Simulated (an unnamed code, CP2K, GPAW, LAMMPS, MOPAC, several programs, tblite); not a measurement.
# SiGe (P6_3mc) from semi-empirical methods to plane-wave DFT

SiGe (P6_3mc) from a database structure, relaxed with r2SCAN in the unnamed code, was computed with several methods. The symmetry is P6_3mc (No. 186, hexagonal); a = 3.905 Å, c = 6.451 Å in the conventional setting, 21.30 Å³ an atom. Si has 4 Ge at 2.40–2.41 Å; Ge has 4 Si at 2.40–2.41 Å. The values are computed, spin-unpolarised, and not measurements.

```yaml
crystal:
  lattice:
    - [3.90542, 0.00000, 0.00000]
    - [-1.95271, 3.38219, 0.00000]
    - [0.00000, 0.00000, 6.45057]
  atoms:
    - { symbol: Si, position: [0.66667, 0.33333, 0.87452] }
    - { symbol: Si, position: [0.33333, 0.66667, 0.37452] }
    - { symbol: Ge, position: [0.66667, 0.33333, 0.50048] }
    - { symbol: Ge, position: [0.33333, 0.66667, 0.00048] }
```

Gaps and times are for a single point on this cell; volume and bulk modulus come from each method's own relaxation or energy curve at fixed shape, which is too stiff where a cell has free coordinates or axes. Times are rough, from shared hosts (Arm Neoverse V1), and each method has its own mesh and cell size. A double dagger marks a value from a curve with shape and coordinates held. PM6 (MOPAC): levels, charges or heat of formation failed a check of plausibility, so no values are given. A star marks a curve whose lowest point is an end point. PM6 (MOPAC), PM7 (MOPAC), GFN1-xTB (tblite), GFN2-xTB (tblite) treat a cluster of cells at its zone centre, which samples few k points: where these miss a band edge, the gap comes out too large for that reason alone. Gaps from k meshes are read at a limited set of points (mesh, symmetry points, PBE's band edges), so each method's own least gap may be somewhat smaller. Force fields have no electrons; where one was fitted to this phase, its volume and modulus reflect the fit. xTB and the PM methods were fitted mostly to molecules, and can miss a solid's gap by electronvolts. Minimal bases can be far off for gaps. GLLB-SC's gap includes the derivative discontinuity. d marks a direct gap, i an indirect one (no mark: not told apart), a dash a value that wasn't computed or didn't pass its checks.

```json
{"method": "SiCGe.tersoff (LAMMPS)", "kind": "force field", "gap (eV)": "–", "own volume (Å³/atom)": "21.27", "bulk modulus (GPa)": "86‡", "atoms computed": "4", "processor time": "–"}
{"method": "light PBE (260 eV and a coarse mesh)", "kind": "light plane-wave", "gap (eV)": "0.45 i", "own volume (Å³/atom)": "–", "bulk modulus (GPa)": "–", "atoms computed": "4", "processor time": "2.3 s"}
{"method": "PBE/SZV (CP2K)", "kind": "small basis", "gap (eV)": "2.14 d", "own volume (Å³/atom)": "22.08‡", "bulk modulus (GPa)": "86‡", "atoms computed": "4", "processor time": "–"}
{"method": "GFN1-xTB (tblite)", "kind": "tight binding", "gap (eV)": "0.34", "own volume (Å³/atom)": "23.51*‡", "bulk modulus (GPa)": "76*‡", "atoms computed": "72", "processor time": "–"}
{"method": "GFN2-xTB (tblite)", "kind": "tight binding", "gap (eV)": "1.74", "own volume (Å³/atom)": "20.44‡", "bulk modulus (GPa)": "81‡", "atoms computed": "72", "processor time": "–"}
{"method": "PM7 (MOPAC)", "kind": "semi-empirical", "gap (eV)": "5.23", "own volume (Å³/atom)": "19.96‡", "bulk modulus (GPa)": "189‡", "atoms computed": "72", "processor time": "–"}
{"method": "PBE/DZVP (CP2K)", "kind": "small basis", "gap (eV)": "0.46 i", "own volume (Å³/atom)": "22.12‡", "bulk modulus (GPa)": "74‡", "atoms computed": "4", "processor time": "–"}
{"method": "PBE", "kind": "semilocal", "gap (eV)": "0.45 i", "own volume (Å³/atom)": "21.91", "bulk modulus (GPa)": "74‡", "atoms computed": "4", "processor time": "12 s"}
{"method": "PBE/single zeta (GPAW)", "kind": "small basis", "gap (eV)": "0.75 d", "own volume (Å³/atom)": "–", "bulk modulus (GPa)": "–", "atoms computed": "4", "processor time": "–"}
{"method": "r2SCAN", "kind": "semilocal", "gap (eV)": "0.66 i", "own volume (Å³/atom)": "21.30", "bulk modulus (GPa)": "85‡", "atoms computed": "4", "processor time": "28 s"}
{"method": "PM6 (MOPAC)", "kind": "semi-empirical", "gap (eV)": "–", "own volume (Å³/atom)": "–", "bulk modulus (GPa)": "–", "atoms computed": "72", "processor time": "–"}
{"method": "GLLB-SC (GPAW)", "kind": "model potential", "gap (eV)": "0.80", "own volume (Å³/atom)": "–", "bulk modulus (GPa)": "–", "atoms computed": "4", "processor time": "–"}
```

Against r2SCAN (0.66 eV) and with closed or daggered gaps left aside, the nearest gap at the points sampled is that of PBE/single zeta (GPAW) (+0.09 eV) and the farthest that of PM7 (MOPAC) (+4.57 eV). r2SCAN is only a yardstick of convenience: semilocal gaps usually lie below measured ones, which GLLB-SC and hybrids aim to mend.

Volumes against r2SCAN's: SiCGe.tersoff (LAMMPS) -0.1 %, PBE +2.9 %.

The runs are scalar-relativistic, without spin-orbit coupling.
